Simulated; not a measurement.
# HgF2: a jump into a vacancy on the F sites, part 3 of 3

This session takes HgF2 and sets out to estimate the barrier for vacancy migration on the F sites.

DFT PBE+D3(BJ), scalar-relativistic, plane waves, PAW.

**7. Half-way on the straight line, unrelaxed**

The input, input.yaml:

```yaml
crystal:
  lattice:
    - [5.6071375356, 0.0, 5.6071375356]
    - [5.6071375356, 5.6071375356, 0.0]
    - [0.0, 5.6071375356, 5.6071375356]
  atoms:
    - { symbol: Hg, position: [0.4999999975, 0.4999999975, 0.0018181205] }
    - { symbol: Hg, position: [0.5052499577, -0.0029620612, -0.0011439483] }
    - { symbol: Hg, position: [-0.0029620612, 0.5052499577, -0.0011439483] }
    - { symbol: Hg, position: [2.7e-09, 2.7e-09, -0.0063939142] }
    - { symbol: Hg, position: [0.4999999975, 0.4999999975, 0.4981818846] }
    - { symbol: Hg, position: [0.4947500316, 0.0029620715, 0.5011439485] }
    - { symbol: Hg, position: [0.0029620715, 0.4947500316, 0.5011439485] }
    - { symbol: Hg, position: [2.7e-09, 2.7e-09, 0.5063939087] }
    - { symbol: F, position: [0.1178560571, 0.6321439429, 0.1333620727] }
    - { symbol: F, position: [0.6321439429, 0.1178560571, 0.1333620727] }
    - { symbol: F, position: [0.6243909351, 0.6243909351, 0.1256090649] }
    - { symbol: F, position: [0.1256090649, 0.1256090649, 0.6243909351] }
    - { symbol: F, position: [0.1178560571, 0.6321439429, 0.6166379273] }
    - { symbol: F, position: [0.6321439429, 0.1178560571, 0.6166379273] }
    - { symbol: F, position: [0.6327530078, 0.6327530078, 0.6172469922] }
    - { symbol: F, position: [0.3756090599, 0.3756090599, 0.3743909401] }
    - { symbol: F, position: [0.3678560416, 0.8821439584, 0.3666379218] }
    - { symbol: F, position: [0.8821439584, 0.3678560416, 0.3666379218] }
    - { symbol: F, position: [1.0000000105, 1.0000000105, 0.2499999895] }
    - { symbol: F, position: [0.3672469817, 0.3672469817, 0.8827530183] }
    - { symbol: F, position: [0.3678560416, 0.8821439584, 0.8833620782] }
    - { symbol: F, position: [0.8821439584, 0.3678560416, 0.8833620782] }
    - { symbol: F, position: [0.8743909401, 0.8743909401, 0.8756090599] }
total_charge: 1
basis:
  ecutwfc: 420
kpoints:
  mp_grid: { grid: [4, 4, 4] }
hamiltonian:
  xc: pbe
  dispersion: d3bj
scf:
  occupations: { method: gaussian, width: 0.05 }
output:
  forces: true
  stress: true
  eigenvalues: true
```

The run is started by

```sh
> dft run input.yaml --threads 4 --pin off --max-ram 9216MiB --backend cpu --events-out ev --progress --plain --runs-dir out
```

The log of the run (excerpt; [...] marks lines left out):

```text
Warning: RAYON_NUM_THREADS=4 ignored (pool sized by the plan → 4); use --threads N
[...]
Pseudopotentials: kind: paw
Pseudopotential: Hg, paw, valence charge 20, recommended cutoff 420 eV (normal), Hg.paw
Pseudopotential: F, paw, valence charge 7, recommended cutoff 420 eV (normal), F.paw
Functional definition: PBE
[...]
Crystal: 23 atoms, lattice volume = 352.577 Å³
[...]
  atom   5  Hg     0.00000000    -0.06109461    -0.06109461
  atom   6  Hg    -0.01149392     0.09919955    -0.09919955
  atom   7  Hg    -0.01149392    -0.09919955     0.09919955
  atom   8  Hg     0.00000000     1.59927591     1.59927591
[...]
--- Stress (GPa, compression-positive) ---
       -0.552547      -0.000000      -0.000000
        0.000000       1.303439       0.622925
       -0.000000       0.622925       1.303439
  P = ⅓ Tr σ = 0.6848 GPa (6.848 kbar)
--- Band table (eV; the first three rows and the last of 18) ---
[...]
```

Wall time 23 s (4 threads of Arm Neoverse V1, shared host); peak memory 1.7 GiB.

**8. The nudged elastic band**

The two relaxed ends go in as crystal.atoms and final_atoms; 7 inner images and the ends make 9 in all. The order of the saddle is not checked (order_check: false).

The input, input.yaml:

```yaml
crystal:
  lattice:
    - [5.6071375356, 0.0, 5.6071375356]
    - [5.6071375356, 5.6071375356, 0.0]
    - [0.0, 5.6071375356, 5.6071375356]
  atoms:
    - { symbol: Hg, position: [0.4990909385, 0.4990909385, 0.0027271845] }
    - { symbol: Hg, position: [0.5095908589, -0.003196953, -0.003196953] }
    - { symbol: Hg, position: [-0.003196953, 0.5095908589, -0.003196953] }
    - { symbol: Hg, position: [-0.003196953, -0.003196953, -0.003196953] }
    - { symbol: Hg, position: [0.4990909385, 0.4990909385, 0.4990909385] }
    - { symbol: Hg, position: [0.4990909385, 0.0027271845, 0.4990909385] }
    - { symbol: Hg, position: [0.0027271845, 0.4990909385, 0.4990909385] }
    - { symbol: Hg, position: [-0.003196953, -0.003196953, 0.5095908589] }
    - { symbol: F, position: [0.1262181297, 0.6237818703, 0.1262181297] }
    - { symbol: F, position: [0.6237818703, 0.1262181297, 0.1262181297] }
    - { symbol: F, position: [0.6237818703, 0.6237818703, 0.1262181297] }
    - { symbol: F, position: [0.1262181297, 0.1262181297, 0.6237818703] }
    - { symbol: F, position: [0.1262181297, 0.6237818703, 0.6237818703] }
    - { symbol: F, position: [0.6237818703, 0.1262181297, 0.6237818703] }
    - { symbol: F, position: [0.625, 0.625, 0.625] }
    - { symbol: F, position: [0.375, 0.375, 0.375] }
    - { symbol: F, position: [0.3594939633, 0.8905060367, 0.3594939633] }
    - { symbol: F, position: [0.8905060367, 0.3594939633, 0.3594939633] }
    - { symbol: F, position: [0.8905060367, 0.8905060367, 0.3594939633] }
    - { symbol: F, position: [0.3594939633, 0.3594939633, 0.8905060367] }
    - { symbol: F, position: [0.3594939633, 0.8905060367, 0.8905060367] }
    - { symbol: F, position: [0.8905060367, 0.3594939633, 0.8905060367] }
    - { symbol: F, position: [0.875, 0.875, 0.875] }
total_charge: 1
basis:
  ecutwfc: 420
kpoints:
  mp_grid: { grid: [4, 4, 4] }
hamiltonian:
  xc: pbe
  dispersion: d3bj
scf:
  occupations: { method: gaussian, width: 0.05 }
output:
  forces: true
neb:
  images: 7
  f_tol: 0.05
  max_iterations: 60
  order_check: false
  final_atoms:
    - { symbol: Hg, position: [0.5009090564, 0.5009090564, 0.0009090564] }
    - { symbol: Hg, position: [0.5009090564, -0.0027271693, 0.0009090564] }
    - { symbol: Hg, position: [-0.0027271693, 0.5009090564, 0.0009090564] }
    - { symbol: Hg, position: [0.0031969585, 0.0031969585, -0.0095908754] }
    - { symbol: Hg, position: [0.5009090564, 0.5009090564, 0.4972728307] }
    - { symbol: Hg, position: [0.4904091246, 0.0031969585, 0.5031969585] }
    - { symbol: Hg, position: [0.0031969585, 0.4904091246, 0.5031969585] }
    - { symbol: Hg, position: [0.0031969585, 0.0031969585, 0.5031969585] }
    - { symbol: F, position: [0.1094939844, 0.6405060156, 0.1405060156] }
    - { symbol: F, position: [0.6405060156, 0.1094939844, 0.1405060156] }
    - { symbol: F, position: [0.625, 0.625, 0.125] }
    - { symbol: F, position: [0.125, 0.125, 0.625] }
    - { symbol: F, position: [0.1094939844, 0.6405060156, 0.6094939844] }
    - { symbol: F, position: [0.6405060156, 0.1094939844, 0.6094939844] }
    - { symbol: F, position: [0.6405060156, 0.6405060156, 0.6094939844] }
    - { symbol: F, position: [0.3762181198, 0.3762181198, 0.3737818802] }
    - { symbol: F, position: [0.3762181198, 0.8737818802, 0.3737818802] }
    - { symbol: F, position: [0.8737818802, 0.3762181198, 0.3737818802] }
    - { symbol: F, position: [1.1094939844, 1.1094939844, 0.1405060156] }
    - { symbol: F, position: [0.375, 0.375, 0.875] }
    - { symbol: F, position: [0.3762181198, 0.8737818802, 0.8762181198] }
    - { symbol: F, position: [0.8737818802, 0.3762181198, 0.8762181198] }
    - { symbol: F, position: [0.8737818802, 0.8737818802, 0.8762181198] }
  climbing: immediate
```

The run is started by

```sh
> dft run input.yaml --threads 4 --pin off --max-ram 9216MiB --backend cpu --events-out ev --progress --plain --runs-dir out
```

The log of the run (excerpt; [...] marks lines left out):

```text
Warning: neb: disabling space-group detection — the band's intermediate images generally break the endpoint symmetry, so no spatial operation reduces the k-mesh or symmetrises the density, except that a semilocal band can use its path's symmetry ahead of convergence; time reversal is [...]
Warning: RAYON_NUM_THREADS=4 ignored (pool sized by the plan → 4); use --threads N
[...]
[... 3 set-up lines as earlier in the session ...]
[...]
k-points: 36 of 64 (time reversal used)
[...]
SCF iter   1: F=—  HF=-122634.567800 eV  |F-HF|=—  |Δ(HF+E_count)|=         —  Δρ=1.41e-2  dr2=6.26e-1  ethr=1.77e-3  ⟨swp⟩=5.7  Hψ=19298  notcnv=0  defer=186
[...]
NSCF: frozen V_eff on 36 k-points
NEB image 8
[...]
NSCF: frozen V_eff on 36 k-points
NEB end point (image 0): max|allowed force component| = 6.627e-3 eV/Å (the criterion of neb.relax_end_points is 1.000e-2)
NEB end point (image 8): max|allowed force component| = 6.627e-3 eV/Å (the criterion of neb.relax_end_points is 1.000e-2)
NEB image 1
[...]
NEB image 2
[...]
NEB image 3
[...]
SCF iter   7: F=—  HF=-122633.868219 eV  |F-HF|=—  |Δ(HF+E_count)|=   3.39e-6  Δρ=5.38e-5  dr2=8.51e-6  ethr=1.46e-7  ⟨swp⟩=2.0  Hψ=8594  notcnv=0  defer=684
```

**9. More of the same log: band between the two ends**

The log, continued (excerpt; [...] marks lines left out):

```text
SCF iter   8: F=—  HF=-122633.867707 eV  |F-HF|=—  |Δ(HF+E_count)|=   5.12e-4  Δρ=5.04e-5  dr2=6.19e-6  ethr=3.22e-9  ⟨swp⟩=2.0  Hψ=8641  notcnv=0  defer=684
[...]
NEB image 4
[...]
NEB image 5
[...]
NEB image 6
[...]
NEB image 7
[...]
SCF iter  10: F=-122634.264279 eV  HF=-122634.264279 eV  |F-HF|=6.27e-8  |Δ(HF+E_count)|=   6.72e-7  Δρ=4.20e-6  dr2=7.72e-8  ethr=3.79e-11  ⟨swp⟩=4.0  Hψ=18358  notcnv=0
[...]
    - { symbol: F, position: [1.0000000089451495, 1.0000000087745793, 0.24999999067676337] }
    - { symbol: F, position: [0.3595865375821885, 0.359586533770333, 0.8904134772132133] }
    - { symbol: F, position: [0.37649584634773303, 0.8779720817236387, 0.8773456940968525] }
    - { symbol: F, position: [0.877972081312304, 0.3764958448152411, 0.8773456948444067] }
    - { symbol: F, position: [0.8728306404823499, 0.872830642578442, 0.8771693603351322] }
```

Run time: 38 min. Hardware: 4 threads of Arm Neoverse V1, shared host; peak memory 7.3 GiB.

**10. The path**

By iteration (highest image above the first end):

```tsv
iteration	largest band force (eV/Å)	highest image (eV)
1	1.599	0.564
2	0.268	0.270
3	0.102	0.235
4	0.026	0.226
5	0.036	0.225
```

The final band; the path length counts the moves of all atoms, and energies start from image 0:

```tsv
image	path (Å)	energy (eV)	atom 19: x, y, z (Å)
0	0.000	0.000	9.99, 7.01, 7.01
1	0.324	0.021	10.26, 7.01, 7.01
2	0.648	0.090	10.57, 7.01, 7.01
3	0.972	0.181	10.89, 7.01, 7.01
4	1.297	0.225	11.21, 7.01, 7.01
5	1.623	0.181	11.54, 7.01, 7.01
6	1.947	0.090	11.86, 7.01, 7.01
7	2.271	0.021	12.17, 7.01, 7.01
8	2.595	0.000	12.44, 7.01, 7.01
```

The highest image, positions (Å) and true forces (eV/Å):

```xyz
23
Lattice="5.607 0.000 5.607 5.607 5.607 0.000 0.000 5.607 5.607" Properties=species:S:1:pos:R:3:forces:R:3 pbc="T T T" image=4
Hg    5.607    2.806    2.806    0.000   -0.004   -0.004
Hg    2.757   -0.013    2.817    0.004    0.002   -0.002
Hg    2.757    2.817   -0.013    0.004   -0.002    0.002
Hg    0.000   -0.125   -0.125    0.000    0.021    0.021
Hg    5.607    5.605    5.605    0.000    0.004    0.004
Hg    2.850    2.817    5.594   -0.004   -0.002    0.002
Hg    2.850    5.594    2.817   -0.004    0.002   -0.002
Hg    0.000    2.929    2.929    0.000   -0.021   -0.021
F     4.180    4.235    1.423   -0.004    0.000   -0.001
F     4.180    1.423    4.235   -0.004   -0.001    0.000
F     7.000    4.205    4.205    0.016    0.000    0.000
F     1.426    4.205    4.205    0.016    0.000    0.000
F     4.180    6.987    4.176   -0.004    0.001    0.000
F     4.180    4.176    6.987   -0.004    0.000    0.001
F     7.182    7.009    7.009    0.018    0.000    0.000
F     4.214    4.205    4.205   -0.016    0.000    0.000
F     7.034    6.987    4.176    0.004    0.001    0.000
F     7.034    4.176    6.987    0.004    0.000    0.001
F    11.214    7.009    7.009    0.000    0.000    0.000
F     4.033    7.009    7.009   -0.018    0.000    0.000
F     7.034    9.842    7.030    0.004    0.000   -0.001
F     7.034    7.030    9.842    0.004   -0.001    0.000
F     9.788    9.812    9.812   -0.016    0.000    0.000
```

**11. Summary of results**

This closing draws on all 3 parts.

```
                                              quantity         value
              half-way point above the relaxed vacancy       0.22 eV
                     straight-line midpoint, unrelaxed       0.56 eV
                     highest image above the first end      0.225 eV
                                  above the second end      0.225 eV
                            second end above the first      0.000 eV
                                            iterations             5
step 5, run with preconditioner resta (against step 4)  0.0 meV/atom
```

The half-way point lies 0.22 eV above the relaxed vacancy, with the atom 0.00 Å off the straight line; that is the barrier if the point is a first-order saddle. The barrier reads 0.22 eV, 8.7 times kT at 300 K. Both ends have the same energy, as equivalent structures must. That the top is a first-order saddle was not checked. A cell of 23 atoms lets the vacancy feel its images, and no correction for its charge of +1 is applied. Spin-orbit coupling is left out, which matters for the bands of Hg.
